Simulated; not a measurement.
# WSe2: scans of the energy surface, part 2 of 4

This session takes WSe2 and sets out to break the symmetry and see whether a relaxation comes back.

DFT PBE, scalar-relativistic, plane waves, PAW.

## 5. Relaxing from there

The input, input.yaml:

```yaml
crystal:
  lattice:
    - [3.3206937274, 0.0, 0.0]
    - [-1.6603468637, 2.8758051261, 0.0]
    - [0.0, 0.0, 15.2573262715]
  atoms:
    - { symbol: W, position: [0.1876974566, 0.6650672708, 0.2348962296] }
    - { symbol: W, position: [0.52103079, 0.3317339374, 0.7348962296] }
    - { symbol: Se, position: [0.4061512717, 0.6674663646, 0.6475718087] }
    - { symbol: Se, position: [0.739484605, 0.3341330313, 0.1475718087] }
    - { symbol: Se, position: [0.4061512717, 0.6674663646, 0.8675319617] }
    - { symbol: Se, position: [0.739484605, 0.3341330313, 0.3675319617] }
basis:
  ecutwfc: 420
kpoints:
  mp_grid: { grid: [12, 12, 2] }
hamiltonian:
  xc: pbe
scf:
  occupations: { method: gaussian, width: 0.05 }
output:
  forces: true
  stress: true
  eigenvalues: true
relax:
  adjacent_minimum: "off"
  f_tol: 0.01
  max_steps: 80
  cell: { stress_tol: 0.1 }
```

On the command line:

```console
dft run input.yaml --threads 2 --pin off --max-ram 5120MiB --backend cpu --events-out ev --progress --plain --runs-dir out
```

What it wrote:

```text
Warning: RAYON_NUM_THREADS=2 ignored (pool sized by the plan → 2); use --threads N
Engine: dft, x86_64-unknown-linux-gnu
Pseudopotentials: kind: paw
Pseudopotential: W, paw, valence charge 14, recommended cutoff 420 eV (normal), W.paw
Pseudopotential: Se, paw, valence charge 16, recommended cutoff 420 eV (normal), Se.paw
Functional definition: PBE
  parameter kappa = 0.804
  parameter beta = 0.06672455060314922
  exchange = pbe_x(kappa = kappa, mu = beta*pi^2/3)
  correlation = pbe_c(beta = beta)
Crystal: 6 atoms, lattice volume = 145.702 Å³
Basis set: ecut = 420 eV, 2871 PW (Γ), exchange–correlation on 48×48×216 points (8 copies of the dense FFT grid, shifted against one another)
Bands: 56, of which v1, the nominal top of the filled ones, is band 46 counted from 1 (45 counted from 0)
Symmetry: 1 space group operations
Space group: P1 (ITA 1), of the structure as read, at distance tolerance 5.3e-5 Å
k-points: 148 of 288 (time reversal used)
Non-local potential: W, projectors of the file, l = 0: 3, l = 1: 2, l = 2: 2, l = 3: 1
Non-local potential: Se, projectors of the file, l = 0: 2, l = 1: 2, l = 2: 3, l = 3: 1
PAW form: soft (Blöchl's): semilocal exchange-correlation on the pseudo side does not see the compensation charge
PAW one-centre angular grid: W, 590 points (default); XC on 64 Gauss nodes
PAW one-centre angular grid: Se, 590 points (default); XC on 64 Gauss nodes
Initial density: superposition of atomic densities (neutral atoms: chi_scale 0, normalization atom), corrected by the library's trained network
Initial wavefunctions: pseudopotential atomic-orbital guess
Functional: x = pbe(κ = 0.804, μ = 0.2195149727645171), c = pbe(β = 0.06672455060314922)
SCF iter   1: F=—  HF=-42636.419836 eV  |F-HF|=—  |Δ(HF+E_count)|=         —  Δρ=1.08e-2  dr2=3.62e-1  ethr=1.77e-3  ⟨swp⟩=6.5  Hψ=30928  notcnv=0  defer=71
preconditioner: auto → LDOS  [insulator: Δε(μ)=0.138 eV  Ē_g=8.715 eV  σ=0.050 eV  W_gap=0.63  n_scr=54 (ndim 8)  ℏωp=18.5 eV  f_vac=0.201  D(μ)=1.16/eV (n_scr^D=4)  ε∞_Penn≈5.5  β→1.0]
SCF iter   2: F=—  HF=-42636.569761 eV  |F-HF|=—  |Δ(HF+E_count)|=   1.50e-1  Δρ=1.26e-2  dr2=1.30e0  ethr=3.93e-4  ⟨swp⟩=3.1  Hψ=14300  notcnv=0  defer=474  recentre
SCF iter   3: F=—  HF=-42636.367092 eV  |F-HF|=—  |Δ(HF+E_count)|=   2.03e-1  Δρ=3.84e-3  dr2=5.47e-2  ethr=3.93e-4  ⟨swp⟩=3.1  Hψ=12536  notcnv=0  defer=474
SCF iter   4: F=—  HF=-42636.361627 eV  |F-HF|=—  |Δ(HF+E_count)|=   5.47e-3  Δρ=1.22e-3  dr2=2.57e-2  ethr=5.95e-5  ⟨swp⟩=2.0  Hψ=11080  notcnv=0  defer=488
SCF iter   5: F=—  HF=-42636.360203 eV  |F-HF|=—  |Δ(HF+E_count)|=   1.42e-3  Δρ=3.97e-4  dr2=2.48e-4  ethr=2.79e-5  ⟨swp⟩=1.8  Hψ=8095  notcnv=0  defer=488
SCF iter   6: F=—  HF=-42636.360228 eV  |F-HF|=—  |Δ(HF+E_count)|=   2.51e-5  Δρ=1.03e-4  dr2=2.32e-5  ethr=2.69e-7  ⟨swp⟩=2.0  Hψ=10379  notcnv=0  defer=488
SCF iter   7: F=—  HF=-42636.360230 eV  |F-HF|=—  |Δ(HF+E_count)|=   1.29e-6  Δρ=3.47e-5  dr2=1.54e-6  ethr=2.52e-8  ⟨swp⟩=2.0  Hψ=10413  notcnv=0  defer=488
SCF iter   8: F=—  HF=-42636.360230 eV  |F-HF|=—  |Δ(HF+E_count)|=   6.28e-7  Δρ=1.57e-5  dr2=9.54e-7  ethr=1.67e-9  ⟨swp⟩=2.0  Hψ=10812  notcnv=0  defer=488
SCF iter   9: F=-42636.360230 eV  HF=-42636.360230 eV  |F-HF|=2.65e-8  |Δ(HF+E_count)|=   5.04e-8  Δρ=6.53e-6  dr2=7.40e-8  ethr=1.09e-10  ⟨swp⟩=10.0  Hψ=38387  notcnv=0
SCF 1 converged in 9 iterations: F = -42636.360230 eV  dr2 = 7.40e-8
relax step   1: F+E_penalty+E_count = -42636.36023013 eV  Δ(F+E_penalty+E_count) = +0.000e0 eV  max|allowed force component| = 1.741e1 eV/Å  Δτ_max = 0.0000 Å  P = +33.281 GPa  Ω = 145.702 Å³  (9 SCF iters, dr2 threshold 1.00e-7 eV, accepted)
Crystal: 6 atoms, lattice volume = 150.400 Å³
Basis set: ecut = 420 eV, 2981 PW (Γ), exchange–correlation on 48×48×216 points (8 copies of the dense FFT grid, shifted against one another)
Initial density: handed on by an earlier stage of this run
Initial wavefunctions: those handed on with the density
iter 1 solved again at ethr=2.85e-3 eV; its pass at ethr=3.10e-3 eV (dr2=2.62e0 eV) is discarded
SCF iter   1: F=—  HF=-42645.600541 eV  |F-HF|=—  |Δ(HF+E_count)|=         —  Δρ=3.07e-2  dr2=2.60e0  ethr=2.85e-3  ⟨swp⟩=1.0  Hψ=37659  notcnv=0
preconditioner: auto → Resta (q_TF=auto, 2.514 Å⁻¹)  ε∞=5.8  [insulator: Δε(μ)=0.188 eV  Ē_g=8.302 eV  σ=0.050 eV  W_gap=0.99  n_scr=54 (ndim 8)  ℏωp=18.2 eV  f_vac=0.191  D(μ)=0.01/eV (n_scr^D=0)  ε∞_Penn≈5.8]
SCF iter   2: F=—  HF=-42645.260880 eV  |F-HF|=—  |Δ(HF+E_count)|=   3.40e-1  Δρ=1.58e-2  dr2=7.20e-1  ethr=2.82e-3  ⟨swp⟩=2.3  Hψ=11623  notcnv=0  defer=10
preconditioner: auto → LDOS  [metal: Δε(μ)=0.002 eV  Ē_g=8.107 eV  σ=0.050 eV  W_gap=0.02  n_scr=54 (ndim 8)  ℏωp=18.2 eV  f_vac=0.193  D(μ)=1.45/eV (n_scr^D=6)  β→1.0]
SCF iter   3: F=—  HF=-42645.177193 eV  |F-HF|=—  |Δ(HF+E_count)|=   8.37e-2  Δρ=6.71e-3  dr2=1.92e-1  ethr=7.82e-4  ⟨swp⟩=2.1  Hψ=13010  notcnv=0  defer=452
SCF iter   4: F=—  HF=-42645.153739 eV  |F-HF|=—  |Δ(HF+E_count)|=   2.35e-2  Δρ=2.33e-3  dr2=2.16e-2  ethr=2.09e-4  ⟨swp⟩=2.0  Hψ=10638  notcnv=0  defer=467
SCF iter   5: F=—  HF=-42645.152800 eV  |F-HF|=—  |Δ(HF+E_count)|=   9.39e-4  Δρ=1.16e-3  dr2=1.02e-2  ethr=2.35e-5  ⟨swp⟩=2.0  Hψ=9896  notcnv=0  defer=467
SCF iter   6: F=—  HF=-42645.151513 eV  |F-HF|=—  |Δ(HF+E_count)|=   1.29e-3  Δρ=2.70e-4  dr2=1.97e-4  ethr=1.10e-5  ⟨swp⟩=2.0  Hψ=9518  notcnv=0  defer=467
SCF iter   7: F=—  HF=-42645.151542 eV  |F-HF|=—  |Δ(HF+E_count)|=   2.93e-5  Δρ=1.37e-4  dr2=1.84e-4  ethr=2.15e-7  ⟨swp⟩=2.0  Hψ=10765  notcnv=0  defer=467
SCF iter   8: F=—  HF=-42645.151533 eV  |F-HF|=—  |Δ(HF+E_count)|=   8.56e-6  Δρ=5.48e-5  dr2=5.53e-6  ethr=2.00e-7  ⟨swp⟩=2.0  Hψ=8604  notcnv=0  defer=467
SCF iter   9: F=—  HF=-42645.151534 eV  |F-HF|=—  |Δ(HF+E_count)|=   6.61e-7  Δρ=2.20e-5  dr2=9.44e-7  ethr=6.01e-9  ⟨swp⟩=2.0  Hψ=10277  notcnv=0  defer=467
SCF iter  10: F=-42645.151534 eV  HF=-42645.151534 eV  |F-HF|=1.03e-7  |Δ(HF+E_count)|=   9.99e-8  Δρ=8.64e-6  dr2=1.68e-7  ethr=6.52e-10  ⟨swp⟩=10.4  Hψ=34048  notcnv=0
SCF 2 converged in 10 iterations: F = -42645.151534 eV  dr2 = 1.68e-7
relax step   2: F+E_penalty+E_count = -42645.15153409 eV  Δ(F+E_penalty+E_count) = -8.791e0 eV  max|allowed force component| = 4.544e0 eV/Å  Δτ_max = 0.1949 Å  P = +1.925 GPa  Ω = 150.400 Å³  energy of the carried Pulay correction = -9.325e-4 eV  (10 SCF iters, dr2 threshold 6.00e-7 eV, accepted)
Crystal: 6 atoms, lattice volume = 148.744 Å³
Basis set: ecut = 420 eV, 2949 PW (Γ), exchange–correlation on 48×48×216 points (8 copies of the dense FFT grid, shifted against one another)
iter 1 solved again at ethr=1.28e-4 eV; its pass at ethr=3.10e-3 eV (dr2=1.18e-1 eV) is discarded
SCF iter   1: F=—  HF=-42647.767848 eV  |F-HF|=—  |Δ(HF+E_count)|=         —  Δρ=1.15e-2  dr2=1.20e-1  ethr=1.28e-4  ⟨swp⟩=1.4  Hψ=35395  notcnv=0
preconditioner: auto → Resta (q_TF=auto, 2.518 Å⁻¹)  ε∞=5.8  [insulator: Δε(μ)=0.920 eV  Ē_g=8.381 eV  σ=0.050 eV  W_gap=1.00  n_scr=54 (ndim 8)  ℏωp=18.3 eV  f_vac=0.198  D(μ)=0.00/eV (n_scr^D=0)  ε∞_Penn≈5.8]
SCF iter   2: F=—  HF=-42647.752956 eV  |F-HF|=—  |Δ(HF+E_count)|=   1.49e-2  Δρ=6.41e-3  dr2=3.62e-2  ethr=1.28e-4  ⟨swp⟩=2.0  Hψ=9760  notcnv=0
SCF iter   3: F=—  HF=-42647.750227 eV  |F-HF|=—  |Δ(HF+E_count)|=   2.73e-3  Δρ=1.75e-3  dr2=1.45e-2  ethr=3.94e-5  ⟨swp⟩=2.0  Hψ=12546  notcnv=0
SCF iter   4: F=—  HF=-42647.748483 eV  |F-HF|=—  |Δ(HF+E_count)|=   1.74e-3  Δρ=5.18e-4  dr2=3.38e-4  ethr=1.58e-5  ⟨swp⟩=2.0  Hψ=8773  notcnv=0
SCF iter   5: F=—  HF=-42647.748552 eV  |F-HF|=—  |Δ(HF+E_count)|=   6.84e-5  Δρ=9.84e-5  dr2=2.85e-5  ethr=3.68e-7  ⟨swp⟩=2.2  Hψ=12349  notcnv=0
SCF iter   6: F=—  HF=-42647.748564 eV  |F-HF|=—  |Δ(HF+E_count)|=   1.25e-5  Δρ=5.53e-5  dr2=1.92e-5  ethr=3.09e-8  ⟨swp⟩=2.0  Hψ=14096  notcnv=0
SCF iter   7: F=—  HF=-42647.748565 eV  |F-HF|=—  |Δ(HF+E_count)|=   3.51e-7  Δρ=3.11e-5  dr2=5.60e-6  ethr=2.09e-8  ⟨swp⟩=2.0  Hψ=13739  notcnv=0
SCF iter   8: F=-42647.748566 eV  HF=-42647.748566 eV  |F-HF|=3.42e-7  |Δ(HF+E_count)|=   9.40e-7  Δρ=1.14e-5  dr2=4.31e-7  ethr=6.52e-10  ⟨swp⟩=3.4  Hψ=33108  notcnv=0
SCF 3 converged in 8 iterations: F = -42647.748566 eV  dr2 = 4.31e-7
relax step   3: F+E_penalty+E_count = -42647.74856601 eV  Δ(F+E_penalty+E_count) = -2.597e0 eV  max|allowed force component| = 3.974e0 eV/Å  Δτ_max = 0.1948 Å  P = -2.158 GPa  Ω = 148.744 Å³  energy of the carried Pulay correction = -6.072e-4 eV  (8 SCF iters, dr2 threshold 6.00e-7 eV, accepted)
[... 13 lines left out ...]
relax step   4: F+E_penalty+E_count = -42649.15238387 eV  Δ(F+E_penalty+E_count) = -1.404e0 eV  max|allowed force component| = 1.501e0 eV/Å  Δτ_max = 0.1951 Å  P = -1.334 GPa  Ω = 146.983 Å³  energy of the carried Pulay correction = -2.571e-4 eV  (8 SCF iters, dr2 threshold 6.00e-7 eV, accepted)
[... 13 lines left out ...]
relax step   5: F+E_penalty+E_count = -42649.26594659 eV  Δ(F+E_penalty+E_count) = -1.136e-1 eV  max|allowed force component| = 8.812e-1 eV/Å  Δτ_max = 0.0554 Å  P = -1.125 GPa  Ω = 150.473 Å³  energy of the carried Pulay correction = -9.466e-4 eV  (8 SCF iters, dr2 threshold 6.00e-7 eV, accepted)
[... 12 lines left out ...]
relax step   6: F+E_penalty+E_count = -42649.32837549 eV  Δ(F+E_penalty+E_count) = -6.243e-2 eV  max|allowed force component| = 2.964e-2 eV/Å  Δτ_max = 0.0347 Å  P = -0.127 GPa  Ω = 148.479 Å³  energy of the carried Pulay correction = -5.548e-4 eV  (7 SCF iters, dr2 threshold 6.00e-7 eV, accepted)
[... 11 lines left out ...]
relax step   7: F+E_penalty+E_count = -42649.32900053 eV  Δ(F+E_penalty+E_count) = -6.250e-4 eV  max|allowed force component| = 4.171e-2 eV/Å  Δτ_max = 0.0051 Å  P = +0.141 GPa  Ω = 147.629 Å³  energy of the carried Pulay correction = -3.861e-4 eV  (6 SCF iters, dr2 threshold 5.83e-7 eV, accepted)
[... 9 lines left out ...]
relax step   8: F+E_penalty+E_count = -42649.32962881 eV  Δ(F+E_penalty+E_count) = -6.283e-4 eV  max|allowed force component| = 5.386e-4 eV/Å  Δτ_max = 0.0052 Å  P = -0.009 GPa  Ω = 147.517 Å³  energy of the carried Pulay correction = -3.637e-4 eV  (5 SCF iters, dr2 threshold 3.71e-7 eV, accepted)
Initial wavefunctions: pseudopotential atomic-orbital guess (no wavefunctions were taken with the density)
iter 1 solved again at ethr=7.43e-8 eV; its pass at ethr=3.10e-3 eV (dr2=6.84e-5 eV) is discarded
SCF iter   1: F=—  HF=-42649.323267 eV  |F-HF|=—  |Δ(HF+E_count)|=         —  Δρ=3.22e-4  dr2=4.27e-6  ethr=7.43e-8  ⟨swp⟩=4.0  Hψ=53572  notcnv=0
preconditioner: auto → Resta (q_TF=auto, 2.522 Å⁻¹)  ε∞=5.4  [insulator: Δε(μ)=1.491 eV  Ē_g=8.765 eV  σ=0.050 eV  W_gap=1.00  n_scr=54 (ndim 8)  ℏωp=18.3 eV  f_vac=0.217  D(μ)=0.00/eV (n_scr^D=0)  ε∞_Penn≈5.4]
SCF iter   2: F=—  HF=-42649.327992 eV  |F-HF|=—  |Δ(HF+E_count)|=   4.73e-3  Δρ=1.63e-4  dr2=1.09e-6  ethr=4.64e-9  ⟨swp⟩=3.0  Hψ=12284  notcnv=0
SCF iter   3: F=—  HF=-42649.329858 eV  |F-HF|=—  |Δ(HF+E_count)|=   1.87e-3  Δρ=2.92e-5  dr2=3.32e-7  ethr=1.19e-9  ⟨swp⟩=3.0  Hψ=11830  notcnv=0
SCF iter   4: F=—  HF=-42649.329914 eV  |F-HF|=—  |Δ(HF+E_count)|=   5.58e-5  Δρ=3.14e-6  dr2=1.22e-8  ethr=3.61e-10  ⟨swp⟩=2.0  Hψ=10530  notcnv=0
SCF iter   5: F=—  HF=-42649.329915 eV  |F-HF|=—  |Δ(HF+E_count)|=   3.77e-7  Δρ=1.12e-6  dr2=3.14e-9  ethr=1.33e-11  ⟨swp⟩=2.1  Hψ=14817  notcnv=0
SCF iter   6: F=—  HF=-42649.329915 eV  |F-HF|=—  |Δ(HF+E_count)|=  8.08e-10  Δρ=5.86e-7  dr2=8.77e-10  ethr=3.41e-12  ⟨swp⟩=2.1  Hψ=14342  notcnv=0
SCF iter   7: F=—  HF=-42649.329915 eV  |F-HF|=—  |Δ(HF+E_count)|=   9.43e-9  Δρ=1.73e-7  dr2=2.56e-10  ethr=1.00e-12  ⟨swp⟩=2.2  Hψ=11077  notcnv=0
SCF iter   8: F=-42649.329915 eV  HF=-42649.329915 eV  |F-HF|=5.82e-11  |Δ(HF+E_count)|=  3.49e-10  Δρ=1.06e-7  dr2=7.37e-11  ethr=1.00e-12  ⟨swp⟩=5.4  Hψ=30098  notcnv=0
SCF 9 converged in 8 iterations: F = -42649.329915 eV  dr2 = 7.37e-11
relax step   9: F+E_penalty+E_count = -42649.32991458 eV  Δ(F+E_penalty+E_count) = -2.858e-4 eV  max|allowed force component| = 5.041e-4 eV/Å  Δτ_max = 0.0000 Å  P = -0.018 GPa  Ω = 147.517 Å³  stress off target by 2.29e-2 GPa  SCF on the basis re-selected at this cell (its energy is not comparable with the rows above)  (8 SCF iters)
basis re-selected at this cell: Δ(F+E_penalty+E_count) = -2.858e-4 eV, ΔP = -0.009 GPa vs the last step (what re-selecting the basis moved, of the pressure what is left beyond the Pulay correction that the steps carried, after the strain that the cell walked since its last selection, with what the two solves' SCF thresholds leave and, on support functions, any second-order correction that the steps lacked; it is no measure of the basis error at this ecutwfc). This SCF's stress stands 2.29e-2 GPa from its target on what of the cell is left free (relax.cell.stress_tol is 1.00e-1 GPa) and its largest allowed force component is 5.04e-4 eV/Å (relax.f_tol is 1.00e-2 eV/Å): within both
SCF converged after 8 iterations
Free energy (F): -42649.329915 eV
Harris-Foulkes:  -42649.329915 eV  (|F-HF|=5.82e-11)
Internal energy: -42649.329915 eV  (E = F + TS)
E sigma→0 (E₀):  -42649.329915 eV
Fermi energy:    10.300292 eV
--- Per-component energies (eV) ---
  E_band       = -1966.683321
  E_kinetic    = 1375.158812
  E_local      = -15612.796237  (includes V_loc(G=0)·N_el)
  E_nonlocal   = -2379.730383
  E_hartree    = 7448.967964
  E_xc         = -951.234096
  E_vxc        = -871.060020  (∫ρ·V_xc dr)
  E_paw        = -24771.203000  (= ΣΔE_a)
  E_vpaw       = 623.811738  (= ΣTr[D̂ρ^β])
  E_aug_tail   = -0.002484  (compensation charges beyond the density's cutoff)
  E_ewald      = -7758.490491
  E_smearing   = -0.000000  (= −TS)
  E_closure    = -0.000000  (closes the sum)
  Σ components = -42649.329915   (vs F -42649.329915, Δ=0.00e0)
--- Forces (eV/Å), atoms counted from 1 ---
  atom   1  W      0.00006716    -0.00005610    -0.00032841
  atom   2  W      0.00011460     0.00005284    -0.00043728
  atom   3  Se    -0.00050311     0.00034389     0.00006892
  atom   4  Se    -0.00050411    -0.00035682     0.00008627
  atom   5  Se     0.00039548    -0.00036991     0.00029680
  atom   6  Se     0.00042998     0.00038610     0.00031346
  max |Σ_I F_I| component: 2.36e-7 eV/Å
--- Stress (GPa, compression-positive) ---
       -0.022855      -0.000102      -0.000042
       -0.000102      -0.013227       0.000027
       -0.000042       0.000027      -0.017323
  P = ⅓ Tr σ = -0.0178 GPa (-0.178 kbar)
--- Band table (eV; the first three rows and the last of 148) ---
  k-point 0: bands = ["-64.4653", "-64.4653", "-37.9873", "-37.9873", "-37.9873", "-37.9873", "-37.9868", "-37.9868", "-37.9868", "-37.9868", "-37.9549", "-37.9549", "-37.9549", "-37.9549", "-37.9538", "-37.9538", "-37.9538", "-37.9538", "-37.9417", "-37.9417", "-37.9396", "-37.9396", "-28.7274", "-28.7274", "-28.6209", "-28.6209", "-28.6208", "-28.6208", "-5.1605", "-5.1404", "-3.9402", "-3.9034", "3.3181", "3.5120", "7.0533", "7.1991", "7.2000", "7.2001", "7.2009", "7.7577", "8.3016", "8.3021", "8.3047", "8.3052", "9.0185", "9.4351", "12.4307", "12.4312", "12.4349", "12.4353", "12.5882", "12.5890", "12.6042", "12.6049", "13.8057", "14.6036"]
  k-point 1: bands = ["-64.4653", "-64.4653", "-37.9873", "-37.9873", "-37.9873", "-37.9873", "-37.9868", "-37.9868", "-37.9868", "-37.9868", "-37.9549", "-37.9549", "-37.9549", "-37.9549", "-37.9538", "-37.9538", "-37.9538", "-37.9538", "-37.9417", "-37.9417", "-37.9396", "-37.9396", "-28.7274", "-28.7274", "-28.6209", "-28.6209", "-28.6208", "-28.6208", "-5.1507", "-5.1505", "-3.9218", "-3.9216", "3.4105", "3.4116", "7.1996", "7.1996", "7.2005", "7.2005", "7.3658", "7.3686", "8.3031", "8.3031", "8.3037", "8.3037", "9.2690", "9.2705", "12.4323", "12.4323", "12.4335", "12.4335", "12.5959", "12.5960", "12.5973", "12.5974", "14.1544", "14.1554"]
  k-point 2: bands = ["-64.4647", "-64.4647", "-37.9872", "-37.9872", "-37.9870", "-37.9870", "-37.9868", "-37.9868", "-37.9865", "-37.9865", "-37.9549", "-37.9549", "-37.9549", "-37.9549", "-37.9539", "-37.9539", "-37.9538", "-37.9538", "-37.9416", "-37.9416", "-37.9395", "-37.9395", "-28.7245", "-28.7245", "-28.6350", "-28.6350", "-28.6242", "-28.6242", "-5.0601", "-5.0401", "-3.8891", "-3.8534", "3.4484", "3.6424", "6.8898", "6.8901", "6.8919", "7.2964", "7.2979", "7.3952", "8.1294", "8.1332", "8.2872", "8.4525", "9.0135", "9.3628", "12.0945", "12.1842", "12.2330", "12.2811", "12.4561", "12.4757", "12.6052", "12.6146", "14.3627", "15.1428"]
  k-point 147: bands = ["-64.4564", "-64.4564", "-37.9875", "-37.9875", "-37.9866", "-37.9866", "-37.9832", "-37.9832", "-37.9829", "-37.9829", "-37.9561", "-37.9561", "-37.9556", "-37.9556", "-37.9555", "-37.9555", "-37.9542", "-37.9542", "-37.9399", "-37.9399", "-37.9376", "-37.9376", "-28.8297", "-28.8297", "-28.6840", "-28.6840", "-28.6700", "-28.6700", "-3.2447", "-3.2438", "-3.0019", "-3.0009", "3.2815", "3.2819", "4.5081", "4.5103", "5.3947", "5.3990", "6.5736", "6.5736", "7.4012", "7.4148", "8.5550", "8.5606", "8.5893", "8.5895", "11.8835", "11.8836", "12.2477", "12.2512", "13.1880", "13.1941", "13.8750", "13.8755", "13.8818", "13.9064"]
--- Relaxed structure (8 steps of the walk, 8 accepted, 1 SCFs on fresh bases) ---
  F+E_penalty+E_count = -42649.32991458 eV   max|allowed force component| = 5.041e-4 eV/Å   (the final SCF, on the basis selected at the relaxed cell)
  cell:  # Å, volume = 147.5167 Å³
    - [3.321061955073978, 2.2186786399944694e-6, 0.011275809244407079]
    - [-1.660529056104924, 2.875920382296741, -0.005572982103546436]
    - [0.051808060224757806, 0.00034444060222616266, 15.445145572754928]
  atoms:
    - { symbol: W, position: [0.33354901444215423, 0.6670416197968667, 0.24987872701639674] }
    - { symbol: W, position: [0.6664489489726931, 0.33295842263654657, 0.750122463300733] }
    - { symbol: Se, position: [0.336541206371326, 0.6662934799331555, 0.6414652365071842] }
    - { symbol: Se, position: [0.6703329254712594, 0.33375940088711603, 0.14122153965601902] }
    - { symbol: Se, position: [0.32968419517487346, 0.6662714780933564, 0.8587778628281947] }
    - { symbol: Se, position: [0.6634437095676939, 0.33367559865295915, 0.3585341706914724] }
```

It took 5.5 min on 2 threads of Intel Xeon Platinum 8488C (Sapphire Rapids), shared host; peak memory 1.1 GiB.

Step by step:

```
step  E - E(step 1) (eV/cell)  largest force component (eV/Å)  pressure (GPa)  volume (Å³)
   1                   0.0000                         17.4056           33.28       145.70
   2                  -8.7913                          4.5438            1.92       150.40
   3                 -11.3883                          3.9742           -2.16       148.74
   4                 -12.7922                          1.5007           -1.33       146.98
   5                 -12.9057                          0.8812           -1.12       150.47
   6                 -12.9681                          0.0296           -0.13       148.48
   7                 -12.9688                          0.0417            0.14       147.63
   8                 -12.9694                          0.0005           -0.01       147.52
   9                 -12.9697                          0.0005           -0.02       147.52
```

Step 1 is the start. Step 9 repeats the geometry before it on a plane-wave basis chosen anew for that cell, so its energy need not be comparable with the rows above.

|  | before | after | change |
| --- | --- | --- | --- |
| a (Å) | 3.321 | 3.321 | 0.0 % |
| b (Å) | 3.321 | 3.321 | 0.0 % |
| c (Å) | 15.257 | 15.445 | +1.2 % |
| α (°) | 90.00 | 90.19 | +0.2 % |
| β (°) | 90.00 | 89.61 | -0.4 % |
| volume (Å³/atom) | 24.28 | 24.59 | +1.2 % |
| shortest distance (Å) | 1.887 | 2.548 | +35.0 % |
| space group (0.01 Å) | P1 | C2/c | changed |

(Part 2 of 4 ends here.)
